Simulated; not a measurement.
# V3Ir: a trial structure relaxed

Where does V3Ir go from the start given, structure reported for this formula (Pm-3n, No. 223)?

Computed with an electronic-structure code (DFT PBE, scalar-relativistic, plane waves, PAW, unless a step's input says otherwise).

1 further run of the same task is left out (it didn't finish).

### 1 The system as given

The structure is cubic, space group Pm-3n (No. 223). The conventional cell has a = 4.786 Å, b = 4.786 Å, c = 4.786 Å, α = 90.00°, β = 90.00°, γ = 90.00°. Around V (site symmetry -4m2) lie 2 V at 2.39 Å and 4 Ir at 2.68 Å. Around Ir (site symmetry m-3) lie 12 V at 2.68 Å.

Coordinates:

```cif
data_structure
_symmetry_space_group_name_H-M 'Pm-3n'
_symmetry_Int_Tables_number 223
_cell_length_a 4.7860
_cell_length_b 4.7860
_cell_length_c 4.7860
_cell_angle_alpha 90.000
_cell_angle_beta 90.000
_cell_angle_gamma 90.000
_cell_volume 109.63
loop_
_atom_site_label
_atom_site_type_symbol
_atom_site_symmetry_multiplicity
_atom_site_Wyckoff_symbol
_atom_site_fract_x
_atom_site_fract_y
_atom_site_fract_z
_atom_site_occupancy
V1 V 6 c 0.25000 0.00000 0.50000 1
Ir1 Ir 2 a 0.00000 0.00000 0.00000 1
```

### 2 Quick check of gap, pressure and forces

Contents of input.yaml:

```yaml
crystal:
  lattice:
    - [4.786, 0.0, 0.0]
    - [0.0, 4.786, 0.0]
    - [0.0, 0.0, 4.786]
  atoms:
    - { symbol: V, position: [0.25, 0.0, 0.5], spin: 2.0 }
    - { symbol: V, position: [0.5, 0.75, 0.0], spin: 2.0 }
    - { symbol: V, position: [0.75, 0.0, 0.5], spin: 2.0 }
    - { symbol: V, position: [0.5, 0.25, 0.0], spin: 2.0 }
    - { symbol: V, position: [0.0, 0.5, 0.75], spin: 2.0 }
    - { symbol: V, position: [0.0, 0.5, 0.25], spin: 2.0 }
    - { symbol: Ir, position: [0.0, 0.0, 0.0] }
    - { symbol: Ir, position: [0.5, 0.5, 0.5] }
basis:
  ecutwfc: 420
kpoints:
  mp_grid: { grid: [4, 4, 4] }
hamiltonian:
  xc: pbe
scf:
  occupations: { method: gaussian, width: 0.1 }
  lower_state_search: "off"
output:
  forces: true
  stress: true
  eigenvalues: true
  populations: true
magnetization:
  spin_polarized: true
```

Command:

```sh
$ dft run input.yaml --threads 1 --pin off --max-ram 2560MiB --backend cpu --events-out ev --progress --plain --runs-dir out
```

The log of the run, cut to the lines that bear on the results:

```text
[...]
SCF converged after 16 iterations
Magnetization: -0.0000 μB (56.0000 up, 56.0000 down)
Absolute magnetization: 0.0000 μB (∫|ρ↑−ρ↓|, with the PAW one-centre terms)
Spin contamination: 0.0000 ħ² per cell (⟨S²⟩ above its minimum at these occupations)
[...]
Free energy (F): -41349.144613 eV
[...]
E sigma→0 (E₀):  -41349.127496 eV
Entropy (-TS):   -0.034233 eV (-4.279 meV/atom)
Fermi energy:    19.055345 eV
[...]
--- Forces (eV/Å), atoms counted from 1 ---
  atom   1  V      0.00000000     0.00000000     0.00000000
  atom   2  V     -0.00000000    -0.00000000     0.00000000
  atom   3  V      0.00000000    -0.00000000     0.00000000
  atom   4  V      0.00000000     0.00000000     0.00000000
  atom   5  V     -0.00000000     0.00000000    -0.00000000
  atom   6  V     -0.00000000     0.00000000     0.00000000
  atom   7  Ir     0.00000000     0.00000000     0.00000000
  atom   8  Ir     0.00000000    -0.00000000     0.00000000
[...]
--- Stress (GPa, compression-positive) ---
       -0.856435       0.000000       0.000000
        0.000000      -0.856435       0.000000
        0.000000      -0.000000      -0.856435
  P = ⅓ Tr σ = -0.8564 GPa (-8.564 kbar)
--- Band table (eV; the first three rows and the last of 20) ---
[...]
--- Löwdin populations: 8 sites ---
  site symbol       q [e]    m [muB]
     0      V     12.8317    -0.0000
     1      V     12.8317    -0.0000
     2      V     12.8317    -0.0000
     3      V     12.8317    -0.0000
     4      V     12.8317    -0.0000
     5      V     12.8317    -0.0000
     6     Ir     16.8478     0.0000
     7     Ir     16.8478     0.0000
  spilling = 0.011731 (of n_electrons = 112.000000)
```

It took 21 s on 1 thread of Arm Neoverse V2, shared host; peak memory 0.46 GiB.

By site:

```
atom  Löwdin electrons
  V1             12.83
  V2             12.83
  V3             12.83
  V4             12.83
  V5             12.83
  V6             12.83
 Ir7             16.85
 Ir8             16.85
```

The Löwdin counts miss 1.31 of the 112 electrons, which the atomic orbitals do not span, so they are no charges.

The probe gives pressure -0.9 GPa, largest force 0.00 eV/Å, gap on this mesh none (metal). By this gap the next run takes a mesh of 8×8×8.

### 3 Full relaxation

Contents of input.yaml:

```yaml
crystal:
  lattice:
    - [4.786, 0.0, 0.0]
    - [0.0, 4.786, 0.0]
    - [0.0, 0.0, 4.786]
  atoms:
    - { symbol: V, position: [0.25, 0.0, 0.5] }
    - { symbol: V, position: [0.5, 0.75, 0.0] }
    - { symbol: V, position: [0.75, 0.0, 0.5] }
    - { symbol: V, position: [0.5, 0.25, 0.0] }
    - { symbol: V, position: [0.0, 0.5, 0.75] }
    - { symbol: V, position: [0.0, 0.5, 0.25] }
    - { symbol: Ir, position: [0.0, 0.0, 0.0] }
    - { symbol: Ir, position: [0.5, 0.5, 0.5] }
basis:
  ecutwfc: 420
kpoints:
  mp_grid: { grid: [8, 8, 8] }
hamiltonian:
  xc: pbe
scf:
  occupations: { method: gaussian, width: 0.1 }
output:
  forces: true
  stress: true
  eigenvalues: true
relax:
  adjacent_minimum: "off"
  f_tol: 0.01
  max_steps: 80
  cell: { stress_tol: 0.05 }
```

Command:

```sh
$ dft run input.yaml --threads 1 --pin off --max-ram 2560MiB --backend cpu --events-out ev --progress --plain --runs-dir out
```

The log of the run, cut to the lines that bear on the results:

```text
Warning: RAYON_NUM_THREADS=1 ignored (pool sized by the plan → 1); use --threads N
[...]
Pseudopotentials: kind: paw
Pseudopotential: V, paw, valence charge 13, recommended cutoff 420 eV (normal), V.paw
Pseudopotential: Ir, paw, valence charge 17, recommended cutoff 420 eV (normal), Ir.paw
Functional definition: PBE
[...]
Crystal: 8 atoms, lattice volume = 109.627 Å³
Basis set: ecut = 420 eV, 2103 PW (Γ), exchange–correlation on 64×64×64 points (8 copies of the dense FFT grid, shifted against one another)
Bands: 68, of which v1, the nominal top of the filled ones, is band 56 counted from 1 (55 counted from 0)
Symmetry: 48 space group operations
Space group: Pm-3n (ITA 223), of the structure as read, at distance tolerance 4.8e-5 Å
k-points: 35 of 512
[...]
SCF iter   1: F=—  HF=-41349.101697 eV  |F-HF|=—  |Δ(HF+E_count)|=         —  Δρ=6.13e-3  dr2=1.98e-2  ethr=1.77e-3  ⟨swp⟩=4.1  Hψ=7483  notcnv=0
[...]
--- Relaxed structure (3 steps of the walk, 3 accepted, 1 SCFs on fresh bases) ---
  F+E_penalty+E_count = -41349.10210403 eV   max|allowed force component| = 7.199e-17 eV/Å   (the final SCF, on the basis selected at the relaxed cell)
  cell:  # Å, volume = 109.3637 Å³
    - [4.782163861663445, 1.6049416203226965e-35, 4.0123540508067405e-35]
    - [1.6049416203226965e-35, 4.782163861663445, 0.0]
    - [-8.024708101613482e-36, -4.012354050806741e-36, 4.782163861663445]
  atoms:
    - { symbol: V, position: [0.25, -2.6198509002864818e-37, 0.5] }
    - { symbol: V, position: [0.5, 0.7499999999999999, -7.256986993793534e-36] }
    - { symbol: V, position: [0.7499999999999999, -5.391653152789565e-35, 0.5] }
    - { symbol: V, position: [0.5, 0.25, -3.903577841426846e-36] }
    - { symbol: V, position: [-2.579243211332035e-35, 0.5, 0.7499999999999999] }
    - { symbol: V, position: [-1.971437802465572e-35, 0.5, 0.25] }
    - { symbol: Ir, position: [5.510856368752598e-35, 3.9297763504297106e-36, -3.48440169738101e-36] }
    - { symbol: Ir, position: [0.5, 0.5, 0.5] }
```

Wall time 64 s (1 thread of Arm Neoverse V2, shared host); peak memory 0.5 GiB.

Step by step:

| step | energy from step 1 (eV/cell) | largest force component (eV/Å) | pressure (GPa) | volume (Å³) |
| --- | --- | --- | --- | --- |
| 1 | 0.0000 | 0.0000 | -0.57 | 109.63 |
| 2 | -0.0006 | 0.0000 | 0.32 | 109.22 |
| 3 | -0.0006 | 0.0000 | 0.00 | 109.36 |
| 4 | -0.0005 | 0.0000 | 0.00 | 109.36 |

Step 1 is the start. Step 4 repeats the geometry before it on a plane-wave basis chosen anew for that cell, so its energy need not be comparable with the rows above.

|  | before | after | change |
| --- | --- | --- | --- |
| a (Å) | 4.786 | 4.782 | -0.1 % |
| b (Å) | 4.786 | 4.782 | -0.1 % |
| c (Å) | 4.786 | 4.782 | -0.1 % |
| volume (Å³/atom) | 13.70 | 13.67 | -0.2 % |
| shortest distance (Å) | 2.393 | 2.391 | -0.1 % |
| space group (0.01 Å) | Pm-3n | Pm-3n | same |

The run keeps the 48 symmetry operations of the start, so it could not have lowered the symmetry.

### 4 Results

Formation energies count from the elements, computed with the same settings in runs not shown here.

```
                          quantity                                                                      value
                              cell  a = 4.782 Å, b = 4.782 Å, c = 4.782 Å, α = 90.00°, β = 90.00°, γ = 90.00°
                       space group                                                            Pm-3n (No. 223)
                            volume                                                              13.67 Å³/atom
                   gap on the mesh                                                               none (metal)
formation energy from the elements                                                             -0.500 eV/atom
```

**Reading.** The space group stayed Pm-3n, and from the first guess the volume went from 13.70 to 13.67 Å³/atom. With -0.50 eV/atom it lies under the elements, which doesn't yet make it stable against other compounds of them. Spin-orbit coupling is left out for Ir.
